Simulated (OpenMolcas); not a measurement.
# Sm²⁺ among point charges: CASSCF levels and susceptibility, part 2 of 2

Aim: the splitting of the states of Sm²⁺ in the field of 6 point charges, its lowest levels with spin-orbit coupling and its magnetic susceptibility.

OpenMolcas 26.06; ANO-RCC-VTZP, DKH2, active space 6 electrons in 7 orbitals (4f), orbitals: highest spin of each parity. Surroundings: 6 point charges of -2 e arranged as a trigonal prism (D3h), 2.99 Å from the ion, with a polar angle of 53.5° against the regular 49.1°.

### 7 State interaction with spin-orbit coupling

Contents of a.inp:

```
&RASSI
NrOfJobIphs=3 7 86 76
1 2 3 4 5 6 7
1 2 3 4 5 6 7 8 9 10 11 12 13 14 15 16 17 18 19 20 21 22 23 24 25 26 27
28 29 30 31 32 33 34 35 36 37 38 39 40 41 42 43 44 45 46 47 48 49 50 51
52 53 54 55 56 57 58 59 60 61 62 63 64 65 66 67 68 69 70 71 72 73 74 75
76 77 78 79 80 81 82 83 84 85 86
1 2 3 4 5 6 7 8 9 10 11 12 13 14 15 16 17 18 19 20 21 22 23 24 25 26 27
28 29 30 31 32 33 34 35 36 37 38 39 40 41 42 43 44 45 46 47 48 49 50 51
52 53 54 55 56 57 58 59 60 61 62 63 64 65 66 67 68 69 70 71 72 73 74 75
76
IphNames
JOB001
JOB002
JOB003
EJob
SpinOrbit
DIPRint=1.0
SOCoupling=1000.0
Subsets=2
Property=9
'ANGMOM' 1 'ANGMOM' 2 'ANGMOM' 3 'MLTPL  1' 1 'MLTPL  1' 2 'MLTPL  1' 3
'AMFI' 1 'AMFI' 2 'AMFI' 3
SOProperty=3
'ANGMOM' 1 'ANGMOM' 2 'ANGMOM' 3
```

What it wrote:

```text
SPIN-FREE ENERGIES:
  (Shifted by EMIN (a.u.) =     -10422.1308138054)

 SF State       Relative EMIN(au)   Rel lowest level(eV)    D:o, cm**(-1)      L_eff

     1             0.0000000000        0.0000000000              0.0000         3.0
     2             0.0000000000        0.0000000000              0.0000         3.0
     3             0.0001059215        0.0028822714             23.2471         3.0
     4             0.0001059226        0.0028823021             23.2473         3.0
     5             0.0002362704        0.0064292448             51.8554         3.0
     6             0.0014051633        0.0382364408            308.3977         3.0
     7             0.0014184357        0.0385976009            311.3106         3.0
     8             0.0986053368        2.6831879061          21641.3699         2.0
     9             0.0988989370        2.6911771748          21705.8077         2.0
    10             0.0988989370        2.6911771748          21705.8077         2.0
    11             0.0989246183        2.6918759972          21711.4441         2.0
    12             0.0989246183        2.6918759972          21711.4441         2.0
    13             0.1125070582        3.0614730162          24692.4451         8.0
    14             0.1125070582        3.0614730162          24692.4451         8.0
    15             0.1129887452        3.0745803863          24798.1632         8.0
    16             0.1130389553        3.0759466746          24809.1831         8.0
    17             0.1130389553        3.0759466746          24809.1831         8.0
    18             0.1131793891        3.0797680712          24840.0047         8.0
    19             0.1131793897        3.0797680871          24840.0048         8.0
    20             0.1133392594        3.0841183630          24875.0922         8.0
    21             0.1133392594        3.0841183630          24875.0922         8.0
    22             0.1133483985        3.0843670509          24877.0980         8.0
    23             0.1134169591        3.0862326819          24892.1453         8.0
    24             0.1135921187        3.0909990168          24930.5884         8.0
    25             0.1135921187        3.0909990168          24930.5884         8.0
    26             0.1136857501        3.0935468566          24951.1381         8.0
    27             0.1136911414        3.0936935621          24952.3214         8.0
    28             0.1137273612        3.0946791513          24960.2707         8.0
    29             0.1137273612        3.0946791513          24960.2707         8.0
    30             0.1181366286        3.2146614308          25927.9930         4.0
    31             0.1181366286        3.2146614308          25927.9930         4.0
    32             0.1181387530        3.2147192393          25928.4593         4.0
    33             0.1182873431        3.2187625815          25961.0710         4.0
    34             0.1182873436        3.2187625957          25961.0711         4.0
    35             0.1183004883        3.2191202815          25963.9561         4.0
    36             0.1183756386        3.2211652238          25980.4496         4.0
    37             0.1189115901        3.2357492066          26098.0774         4.0
    38             0.1189115901        3.2357492066          26098.0774         4.0
    39             0.1365386068        3.7154047683          29966.7604         5.0
    40             0.1366286738        3.7178556153          29986.5278         5.0
Eigenvalues of complex Hamiltonian:
   -----------------------------------
  (Shifted by EMIN (a.u.) =     -10422.1308138054)

 SO State       Relative EMIN(au)   Rel lowest level(eV)    D:o, cm**(-1)     J-value

     1            -0.0135432379        0.0000000000              0.0000         0.1
     2            -0.0124481799        0.0297980444            240.3374         0.6
     3            -0.0124481789        0.0297980726            240.3377         0.6
     4            -0.0118151787        0.0470228855            379.2651         1.1
     5            -0.0100824664        0.0941723885            759.5515         1.0
     6            -0.0100824663        0.0941723910            759.5516         1.0
     7            -0.0099249427        0.0984588284            794.1240         1.8
     8            -0.0099249421        0.0984588423            794.1241         1.8
     9            -0.0093448835        0.1142430424            921.4323         2.0
    10            -0.0069355354        0.1798047433           1450.2231         1.3
    11            -0.0069326511        0.1798832285           1450.8561         1.3
    12            -0.0067041417        0.1861012863           1501.0081         2.4
    13            -0.0067041417        0.1861012873           1501.0081         2.4
    14            -0.0066330511        0.1880357622           1516.6107         2.9
    15            -0.0066330509        0.1880357659           1516.6107         2.9
    16            -0.0065867680        0.1892951878           1526.7687         3.0
    17            -0.0032550380        0.2799561797           2257.9989         4.0
    18            -0.0031813438        0.2819615009           2274.1729         1.6
    19            -0.0031813438        0.2819615009           2274.1729         1.6
    20            -0.0031219465        0.2835777842           2287.2091         3.9
    21            -0.0031219460        0.2835777975           2287.2092         3.9
    22            -0.0029110375        0.2893169099           2333.4982         3.5
    23            -0.0029110374        0.2893169145           2333.4983         3.5
    24            -0.0028865018        0.2899845624           2338.8832         2.9
    25            -0.0028806195        0.2901446270           2340.1742         2.9
    26             0.0006937367        0.3874078125           3124.6547         5.0
    27             0.0007667035        0.3893933420           3140.6691         4.9
    28             0.0007667043        0.3893933636           3140.6693         4.9
    29             0.0009675831        0.3948595552           3184.7571         4.6
    30             0.0009675832        0.3948595555           3184.7571         4.6
    31             0.0011788536        0.4006085161           3231.1256         1.8
    32             0.0011788536        0.4006085161           3231.1256         1.8
    33             0.0012122461        0.4015171729           3238.4544         4.1
    34             0.0012154178        0.4016034784           3239.1505         4.1
    35             0.0013418473        0.4050438024           3266.8986         3.3
    36             0.0013418473        0.4050438025           3266.8986         3.3
    37             0.0052406914        0.5111367538           4122.5959         5.9
    38             0.0052406924        0.5111367815           4122.5962         5.9
    39             0.0052438335        0.5112222552           4123.2856         5.7
    40             0.0052438336        0.5112222569           4123.2856         5.7
    41             0.0052444524        0.5112390969           4123.4214         6.0
Weights of the five most important spin-orbit-free states for each spin-orbit state.

 SO State  Total energy (au)           Spin-free states, spin, and weights
 -------------------------------------------------------------------------------------------------------
    1        -0.013543       5 3.0  0.1663    3 3.0  0.1639    4 3.0  0.1639    1 3.0  0.1461    2 3.0  0.1461
    2        -0.012448       3 3.0  0.3053    5 3.0  0.2177    2 3.0  0.1420    1 3.0  0.1420    4 3.0  0.0978
    3        -0.012448       4 3.0  0.3053    5 3.0  0.2177    1 3.0  0.1420    2 3.0  0.1420    3 3.0  0.0978
    4        -0.011815       6 3.0  0.2518    7 3.0  0.2513    1 3.0  0.1809    2 3.0  0.1809    3 3.0  0.0512
    5        -0.010082       5 3.0  0.2490    1 3.0  0.2262    4 3.0  0.2117    3 3.0  0.2117    6 3.0  0.0391
    6        -0.010082       5 3.0  0.2490    2 3.0  0.2262    3 3.0  0.2117    4 3.0  0.2117    6 3.0  0.0391
    7        -0.009925       2 3.0  0.2764    1 3.0  0.2763    4 3.0  0.1353    6 3.0  0.1037    7 3.0  0.1034
    8        -0.009925       1 3.0  0.2764    2 3.0  0.2763    3 3.0  0.1353    6 3.0  0.1037    7 3.0  0.1034
    9        -0.009345       6 3.0  0.3194    7 3.0  0.3189    5 3.0  0.1651    4 3.0  0.0804    3 3.0  0.0804
   10        -0.006936       5 3.0  0.1827    4 3.0  0.1794    3 3.0  0.1794    1 3.0  0.1654    2 3.0  0.1654
   11        -0.006933       5 3.0  0.1831    4 3.0  0.1796    3 3.0  0.1796    2 3.0  0.1653    1 3.0  0.1653
   12        -0.006704       1 3.0  0.2211    3 3.0  0.1896    4 3.0  0.1893    5 3.0  0.1381    6 3.0  0.1234
```

These steps: 2 min of run time, 1 thread of Arm Neoverse V1, shared host.

States without spin-orbit coupling:

| state | degeneracy | E (cm-1) | free-ion L (%) |
| --- | --- | --- | --- |
| 7E | 2 | 0 | F (100) |
| 7E | 2 | 23 | F (100) |
| 7A2 | 1 | 52 | F (100) |
| 7A2 | 1 | 308 | F (100) |
| 7A1 | 1 | 311 | F (100) |
| 5A1 | 1 | 21641 | D (100) |
| 5E | 2 | 21706 | D (100) |
| 5E | 2 | 21711 | D (100) |
| 5E | 2 | 24692 | L (100) |
| 5A1 | 1 | 24798 | L (100) |
| 5E | 2 | 24809 | L (100) |
| 5E | 2 | 24840 | L (100) |
| 5E | 2 | 24875 | L (100) |
| 5A2 | 1 | 24877 | L (100) |
| 5A1 | 1 | 24892 | L (100) |
| 5E | 2 | 24931 | L (100) |
| 5A1 | 1 | 24951 | L (100) |
| 5A2 | 1 | 24952 | L (100) |
| 5E | 2 | 24960 | L (100) |
| 5E | 2 | 25928 | G (100) |
| 5A2 | 1 | 25928 | G (100) |
| 5E | 2 | 25961 | G (100) |
| 5A1 | 1 | 25964 | G (100) |
| 5A1 | 1 | 25980 | G (100) |

With spin-orbit coupling:

```tsv
E (cm-1)	Degeneracy	Label	2S+1	J	abs mJ (%)	g
0.0	1	A1	7	0.10	0 (100)	
240.3	2	E	7	1.01	1 (100)	0.00 0.00 3.46
379.3	1	A2	7	1.05	0 (100)	
759.6	2	E	7	2.01	2 (100)	0.00 0.00 6.26
794.1	2	E	7	2.02	1 (100)	0.00 0.00 3.35
921.4	1	A1	7	1.99	0 (100)	
1450	1	A1	7	3.01	3 (100)	
1451	1	A2	7	3.01	3 (100)	
1501	2	E	7	3.02	2 (100)	0.00 0.00 6.34
1517	2	E	7	3.00	1 (100)	0.00 0.00 2.81
1527	1	A2	7	2.98	0 (100)	
2258	1	A1	7	3.99	0 (100)	
2274	2	E	7	4.01	4 (100)	0.00 0.00 12.28
2287	2	E	7	3.99	1 (100)	0.00 0.00 2.59
2333	2	E	7	3.99	2 (100)	0.00 0.00 5.78
2339	1	A1	7	4.01	3 (100)	
2340	1	A2	7	4.01	3 (100)	
3125	1	A2	7	5.00	0 (100)	
3141	2	E	7	5.00	1 (100)	0.00 0.00 2.78
3185	2	E	7	4.99	2 (100)	0.00 0.00 5.63
3231	2	E	7	5.02	5 (100)	0.00 0.00 15.27
3238	1	A1	7	4.99	3 (100)	
3239	1	A2	7	4.99	3 (100)	
3267	2	E	7	5.00	4 (100)	0.00 0.00 12.00
```

The table of states holds 24 of 110 computed; the rest, higher up, is left out. Labels of spin-orbit levels are those of the rotation subgroup (D3 for D3h). Principal g values are given for doublets only; a zero marks a field direction without first-order Zeeman splitting.

Powder χT (cm³ K/mol): 0.02 at 2 K, 0.04 at 5 K, 0.08 at 10 K, 0.16 at 20 K, 0.39 at 50 K, 0.76 at 100 K, 1.04 at 150 K, 1.24 at 200 K, 1.39 at 250 K, 1.52 at 300 K.

### 8 Results

This closing draws on all 2 parts.

```
                                            quantity                           value
                                              method                          CASSCF
                              spin-free ground state  7E, 2-fold in its orbital part
first state of the same spin within the active space                 7E at 23.2 cm⁻¹
                                        lowest level                       1-fold A1
                                          next level                      240.3 cm⁻¹
                                         χT at 300 K                  1.52 cm³ K/mol
                           effective moment at 300 K                         3.49 μB
```

In words: The spin-free ground state (7E) comes to 100 % from free-ion F terms and keeps the highest spin of the shell. The quintets, triplets, singlets rest on orbitals optimised for another spin in at least one step, which raises them against the optimised states. Not all states of the active space went into the spin-orbit step. High states of lower spin are left out of the spin-orbit mixing, and CASSCF puts spin-flip levels too high. This is an electrostatic model: the charges have no orbitals.
